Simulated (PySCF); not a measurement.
**I³³⁺, I³⁴⁺: ionisation energy in even-tempered 18s12p8d4f3g**

Each state of iodine is computed at each level; their differences give the ionisation energy. How far do the methods differ?

The numbers are computed with PySCF 2.14.0 (unrestricted determinants in a Gaussian basis, no spin-orbit coupling in the energies), except any that are marked as measured or tabulated.

## 1. The atom as given

```
Element                                   : iodine (Z = 53)
Basis                                     : an uncontracted even-tempered set (18 s from 5.3 bohr⁻², ratio 2.5; 12 p from 6.9 bohr⁻², ratio 2.5; 8 d from 6.9 bohr⁻², ratio 2.5; 4 f from 24 bohr⁻², ratio 2.7; 3 g from 36 bohr⁻², ratio 2.7)
Hamiltonian                               : scalar relativity by spin-free X2C-1e
State 1                                   : I³³⁺: [Ar] 3d2, high-spin 3F determinant
State 2                                   : I³⁴⁺: [Ar] 3d1, 2D determinant
Methods                                   : UHF, LDA, PBE, PBE0, r2SCAN, BHandHLYP, PW91, MP2
Core shells frozen in the correlated runs : outer shells: [Ne] (for I³³⁺)
```

Outer shells as boxes (Hund's rule):

I33+ [Ar] 3d2
```
[Ar] core
3d [↑ ][↑ ][  ][  ][  ]
```

I34+ [Ar] 3d1
```
[Ar] core
3d [↑ ][  ][  ][  ][  ]
```

One driver process ran all states and methods and kept the integrals in memory. Each run is shown as a PySCF script that sums up its settings (the driver passes frozen orbitals as a list and adds second-order terms of double hybrids); the logs are those of the runs themselves. The driver starts from symmetry-adapted Hartree-Fock orbitals, holds the occupation by maximum overlap and uses a logarithmic radial grid for functionals, so a plain start would take other cycles.

The integrals over 149 functions and the set-up took 1.9 s of CPU time.

## 2. I³³⁺

**UHF**

input.py reads:

```python
from pyscf import gto, scf, dft, mp, cc
mol = gto.M(atom="I 0 0 0", charge=33, spin=2, symmetry="D2h",
            basis=gto.etbs([(0, 18, 5.3, 2.5), (1, 12, 6.9, 2.5), (2, 8, 6.9, 2.5), (3, 4, 24, 2.7), (4, 3, 36, 2.7)]),
            nucmod="G")
mf = scf.UHF(mol).sfx2c1e()
mf.irrep_nelec = {'Ag': (4, 3), 'B1g': (1, 0), 'B1u': (2, 2), 'B2u': (2, 2), 'B3u': (2, 2)}
mf.kernel()
```

The program printed:

```text
damping factor = 0
level_shift factor = 0
DIIS = <class 'pyscf.scf.diis.CDIIS'>
diis_start_cycle = 1
diis_space = 10
diis_damp = 0
SCF conv_tol = 1e-09
SCF conv_tol_grad = None
number electrons alpha = 11  beta = 9
cycle= 1 E= -6318.8267925298  delta_E= -0.011  |g|= 0.049  |ddm|= 0.0128
cycle= 2 E= -6318.82682183508  delta_E= -2.93e-05  |g|= 0.00267  |ddm|= 0.000763
cycle= 3 E= -6318.82682192915  delta_E= -9.41e-08  |g|= 2.27e-05  |ddm|= 4.77e-05
cycle= 4 E= -6318.82682192916  delta_E= -1.55e-11  |g|= 3e-07  |ddm|= 4.75e-07
converged SCF energy = -6318.82682192916  <S^2> = 2.0002641  2S+1 = 3.0001761
```

CPU time 23 s on a shared host, the integrals not counted.

Orbital energies by shell (radii are means over both spins):

```csv
shell,electrons,mean orbital energy (eV),spread (eV),rms radius (bohr)
1s α,1,-34990.2,0,0.0311
1s β,1,-34990.0,0,0.0311
2s α,1,-6867.7,0,0.126
2s β,1,-6855.1,0,0.126
2p α,3,-6334.9,0,0.112
2p β,3,-6322.6,0,0.112
3s α,1,-2476.4,0,0.311
3s β,1,-2462.3,0,0.311
3p α,3,-2297.9,0,0.306
3p β,3,-2279.9,0,0.306
3d α,2,-2089.1,0,0.273
```

⟨S²⟩ = 2.000, ⟨L²⟩ = 12.00.

Spin-orbit constants on these orbitals (cm⁻¹; bare nucleus, screened nucleus, mean field): 3d 59780, 48500, 48040. To first order in LS coupling the lowest level has J = 2 and lies 11.9 eV below the centre of the term.

Spin-orbit coupling, absent here, splits the open shell strongly.

**LDA**

input.py, as changed from the run before:

```diff
@@ -4,3 +4,3 @@
             nucmod="G")
-mf = scf.UHF(mol).sfx2c1e()
+mf = dft.UKS(mol, xc="LDA,VWN").sfx2c1e()
 mf.irrep_nelec = {'Ag': (4, 3), 'B1g': (1, 0), 'B1u': (2, 2), 'B2u': (2, 2), 'B3u': (2, 2)}
```

The program printed:

```text
damping factor = 0
level_shift factor = 0
DIIS = <class 'pyscf.scf.diis.CDIIS'>
diis_start_cycle = 1
diis_space = 10
diis_damp = 0
SCF conv_tol = 1e-09
SCF conv_tol_grad = None
number electrons alpha = 11  beta = 9
XC functionals = LDA,VWN
    P. A. M. Dirac.,  Math. Proc. Cambridge Philos. Soc. 26, 376 (1930)
    F. Bloch.,  Z. Phys. 57, 545 (1929)
    S. H. Vosko, L. Wilk, and M. Nusair.,  Can. J. Phys. 58, 1200 (1980)
cycle= 1 E= -6313.32355471776  delta_E= -0.021  |g|= 0.0616  |ddm|= 0.0506
cycle= 2 E= -6313.32356196005  delta_E= -7.24e-06  |g|= 0.00456  |ddm|= 0.000711
cycle= 3 E= -6313.3235620479  delta_E= -8.78e-08  |g|= 0.000232  |ddm|= 9.84e-05
cycle= 4 E= -6313.32356204838  delta_E= -4.87e-10  |g|= 5.68e-06  |ddm|= 8.74e-06
converged SCF energy = -6313.32356204838  <S^2> = 2.0000336  2S+1 = 3.0000224
```

It used 3 s of CPU time after the integrals (shared host).

**PBE**

input.py, as changed from the run before:

```diff
@@ -4,3 +4,3 @@
             nucmod="G")
-mf = dft.UKS(mol, xc="LDA,VWN").sfx2c1e()
+mf = dft.UKS(mol, xc="PBE").sfx2c1e()
 mf.irrep_nelec = {'Ag': (4, 3), 'B1g': (1, 0), 'B1u': (2, 2), 'B2u': (2, 2), 'B3u': (2, 2)}
```

The program printed:

```text
damping factor = 0
level_shift factor = 0
DIIS = <class 'pyscf.scf.diis.CDIIS'>
diis_start_cycle = 1
diis_space = 10
diis_damp = 0
SCF conv_tol = 1e-09
SCF conv_tol_grad = None
number electrons alpha = 11  beta = 9
XC functionals = PBE
    J. P. Perdew, K. Burke, and M. Ernzerhof.,  Phys. Rev. Lett. 77, 3865 (1996)
    J. P. Perdew, K. Burke, and M. Ernzerhof.,  Phys. Rev. Lett. 78, 1396 (1997)
    J. P. Perdew, K. Burke, and M. Ernzerhof.,  Phys. Rev. Lett. 77, 3865 (1996)
    J. P. Perdew, K. Burke, and M. Ernzerhof.,  Phys. Rev. Lett. 78, 1396 (1997)
cycle= 1 E= -6319.75289662936  delta_E= -0.0135  |g|= 0.016  |ddm|= 0.0376
cycle= 2 E= -6319.75289803222  delta_E= -1.4e-06  |g|= 0.00068  |ddm|= 0.000583
cycle= 3 E= -6319.75289803891  delta_E= -6.69e-09  |g|= 9.92e-05  |ddm|= 4.11e-05
cycle= 4 E= -6319.75289803902  delta_E= -1.08e-10  |g|= 3.48e-06  |ddm|= 3.98e-06
converged SCF energy = -6319.75289803902  <S^2> = 2.0000529  2S+1 = 3.0000352
```

CPU time 3.8 s on a shared host, the integrals not counted.

**PBE0**

input.py, as changed from the run before:

```diff
@@ -4,3 +4,3 @@
             nucmod="G")
-mf = dft.UKS(mol, xc="PBE").sfx2c1e()
+mf = dft.UKS(mol, xc="PBE0").sfx2c1e()
 mf.irrep_nelec = {'Ag': (4, 3), 'B1g': (1, 0), 'B1u': (2, 2), 'B2u': (2, 2), 'B3u': (2, 2)}
```

The program printed:

```text
damping factor = 0
level_shift factor = 0
DIIS = <class 'pyscf.scf.diis.CDIIS'>
diis_start_cycle = 1
diis_space = 10
diis_damp = 0
SCF conv_tol = 1e-09
SCF conv_tol_grad = None
number electrons alpha = 11  beta = 9
XC functionals = PBE0
    C. Adamo and V. Barone.,  J. Chem. Phys. 110, 6158 (1999)
    M. Ernzerhof and G. E. Scuseria.,  J. Chem. Phys. 110, 5029 (1999)
cycle= 1 E= -6319.7646895113  delta_E= -0.00934  |g|= 0.0188  |ddm|= 0.0279
cycle= 2 E= -6319.76469203533  delta_E= -2.52e-06  |g|= 0.000542  |ddm|= 0.000695
cycle= 3 E= -6319.76469203898  delta_E= -3.66e-09  |g|= 6.35e-05  |ddm|= 2.16e-05
cycle= 4 E= -6319.76469203903  delta_E= -4.82e-11  |g|= 2.79e-06  |ddm|= 2.41e-06
converged SCF energy = -6319.76469203903  <S^2> = 2.000088  2S+1 = 3.0000587
```

It used 6.6 s of CPU time after the integrals (shared host).

**r2SCAN**

input.py, as changed from the run before:

```diff
@@ -4,3 +4,3 @@
             nucmod="G")
-mf = dft.UKS(mol, xc="PBE0").sfx2c1e()
+mf = dft.UKS(mol, xc="R2SCAN").sfx2c1e()
 mf.irrep_nelec = {'Ag': (4, 3), 'B1g': (1, 0), 'B1u': (2, 2), 'B2u': (2, 2), 'B3u': (2, 2)}
```

The program printed:

```text
damping factor = 0
level_shift factor = 0
DIIS = <class 'pyscf.scf.diis.CDIIS'>
diis_start_cycle = 1
diis_space = 10
diis_damp = 0
SCF conv_tol = 1e-09
SCF conv_tol_grad = None
number electrons alpha = 11  beta = 9
XC functionals = R2SCAN
    J. W. Furness, A. D. Kaplan, J. Ning, J. P. Perdew, and J. Sun.,  J. Phys. Chem. Lett. 11, 8208-8215 (2020)
    J. W. Furness, A. D. Kaplan, J. Ning, J. P. Perdew, and J. Sun.,  J. Phys. Chem. Lett. 11, 9248-9248 (2020)
    J. W. Furness, A. D. Kaplan, J. Ning, J. P. Perdew, and J. Sun.,  J. Phys. Chem. Lett. 11, 8208-8215 (2020)
    J. W. Furness, A. D. Kaplan, J. Ning, J. P. Perdew, and J. Sun.,  J. Phys. Chem. Lett. 11, 9248-9248 (2020)
cycle= 1 E= -6320.13210023714  delta_E= -0.0105  |g|= 0.0216  |ddm|= 0.0292
cycle= 2 E= -6320.13210285173  delta_E= -2.61e-06  |g|= 0.000773  |ddm|= 0.000616
cycle= 3 E= -6320.13210285623  delta_E= -4.51e-09  |g|= 9.32e-05  |ddm|= 2.49e-05
cycle= 4 E= -6320.1321028563  delta_E= -6.73e-11  |g|= 9.66e-07  |ddm|= 2.9e-06
converged SCF energy = -6320.1321028563  <S^2> = 2.0001034  2S+1 = 3.000069
```

CPU time 10 s on a shared host, the integrals not counted.

**BHandHLYP**

input.py, as changed from the run before:

```diff
@@ -4,3 +4,3 @@
             nucmod="G")
-mf = dft.UKS(mol, xc="R2SCAN").sfx2c1e()
+mf = dft.UKS(mol, xc="BHANDHLYP").sfx2c1e()
 mf.irrep_nelec = {'Ag': (4, 3), 'B1g': (1, 0), 'B1u': (2, 2), 'B2u': (2, 2), 'B3u': (2, 2)}
```

The program printed:

```text
damping factor = 0
level_shift factor = 0
DIIS = <class 'pyscf.scf.diis.CDIIS'>
diis_start_cycle = 1
diis_space = 10
diis_damp = 0
SCF conv_tol = 1e-09
SCF conv_tol_grad = None
number electrons alpha = 11  beta = 9
XC functionals = BHANDHLYP
    A. D. Becke.,  J. Chem. Phys. 98, 1372 (1993)
    Defined through Gaussian implementation.
cycle= 1 E= -6320.19624855703  delta_E= -0.00826  |g|= 0.0259  |ddm|= 0.0209
cycle= 2 E= -6320.19625497415  delta_E= -6.42e-06  |g|= 0.00108  |ddm|= 0.000823
cycle= 3 E= -6320.19625498606  delta_E= -1.19e-08  |g|= 0.000102  |ddm|= 2.91e-05
cycle= 4 E= -6320.19625498613  delta_E= -7e-11  |g|= 1.41e-06  |ddm|= 3.03e-06
converged SCF energy = -6320.19625498613  <S^2> = 2.0001334  2S+1 = 3.0000889
```

CPU time 6.6 s on a shared host, the integrals not counted.

**PW91**

input.py, as changed from the run before:

```diff
@@ -4,3 +4,3 @@
             nucmod="G")
-mf = dft.UKS(mol, xc="BHANDHLYP").sfx2c1e()
+mf = dft.UKS(mol, xc="PW91,PW91").sfx2c1e()
 mf.irrep_nelec = {'Ag': (4, 3), 'B1g': (1, 0), 'B1u': (2, 2), 'B2u': (2, 2), 'B3u': (2, 2)}
```

The program printed:

```text
damping factor = 0
level_shift factor = 0
DIIS = <class 'pyscf.scf.diis.CDIIS'>
diis_start_cycle = 1
diis_space = 10
diis_damp = 0
SCF conv_tol = 1e-09
SCF conv_tol_grad = None
number electrons alpha = 11  beta = 9
XC functionals = PW91,PW91
    J. P. Perdew. In P. Ziesche and H. Eschrig, editors, Proceedings of the 75. WE-Heraeus-Seminar and 21st Annual International Symposium on Electronic Structure of Solids, 11. Berlin, 1991. Akademie Verlag.
    J. P. Perdew, J. A. Chevary, S. H. Vosko, K. A. Jackson, M. R. Pederson, D. J. Singh, and C. Fiolhais.,  Phys. Rev. B 46, 6671 (1992)
    J. P. Perdew, J. A. Chevary, S. H. Vosko, K. A. Jackson, M. R. Pederson, D. J. Singh, and C. Fiolhais.,  Phys. Rev. B 48, 4978 (1993)
    J. P. Perdew. In P. Ziesche and H. Eschrig, editors, Proceedings of the 75. WE-Heraeus-Seminar and 21st Annual International Symposium on Electronic Structure of Solids, 11. Berlin, 1991. Akademie Verlag.
    J. P. Perdew, J. A. Chevary, S. H. Vosko, K. A. Jackson, M. R. Pederson, D. J. Singh, and C. Fiolhais.,  Phys. Rev. B 46, 6671 (1992)
    J. P. Perdew, J. A. Chevary, S. H. Vosko, K. A. Jackson, M. R. Pederson, D. J. Singh, and C. Fiolhais.,  Phys. Rev. B 48, 4978 (1993)
cycle= 1 E= -6320.47182949565  delta_E= -0.0145  |g|= 0.0186  |ddm|= 0.038
cycle= 2 E= -6320.47183202867  delta_E= -2.53e-06  |g|= 0.00179  |ddm|= 0.000808
cycle= 3 E= -6320.4718320632  delta_E= -3.45e-08  |g|= 0.000194  |ddm|= 8.24e-05
cycle= 4 E= -6320.4718320635  delta_E= -2.93e-10  |g|= 2.48e-06  |ddm|= 6.16e-06
converged SCF energy = -6320.4718320635  <S^2> = 2.0000527  2S+1 = 3.0000352
```

It used 3.8 s of CPU time after the integrals (shared host).

**MP2 (outer shells)**

input.py, as changed from the run before:

```diff
@@ -4,4 +4,5 @@
             nucmod="G")
-mf = dft.UKS(mol, xc="PW91,PW91").sfx2c1e()
+mf = scf.UHF(mol).sfx2c1e()
 mf.irrep_nelec = {'Ag': (4, 3), 'B1g': (1, 0), 'B1u': (2, 2), 'B2u': (2, 2), 'B3u': (2, 2)}
 mf.kernel()
+mp.UMP2(mf, frozen=5).kernel()
```

No log was kept for this step.

It used 5.4 s of CPU time after the integrals (shared host).

With 10 electrons correlated, the MP2 correlation energy is -0.44674 hartree (-0.11788 same spin, -0.32886 opposite spin); the SCS form gives -0.43393. Largest pairs of shells: 3p-3p -0.2486, 3p-3d -0.1080, 3s-3p -0.0542, 3s-3d -0.0192, 3s-3s -0.0117.

Radial density 4πr²ρ of I³³⁺ at UHF, without picture-change correction:

```csv
r (bohr),density,spin density
0.000388,0.629,0.000
0.000653,1.46,0.000
0.00110,3.32,0.000
0.00185,7.36,0.000
0.00311,15.5,0.000
0.00522,30.2,-0.001
0.00879,50.8,-0.001
0.0148,67.9,-0.001
0.0249,66.0,0.006
0.0418,60.9,0.086
0.0703,83.3,0.780
0.118,62.0,3.979
0.199,39.9,8.534
0.335,31.5,4.451
0.563,1.75,0.211
0.947,0.00298,0.000
```

[end of part 1 of 2]
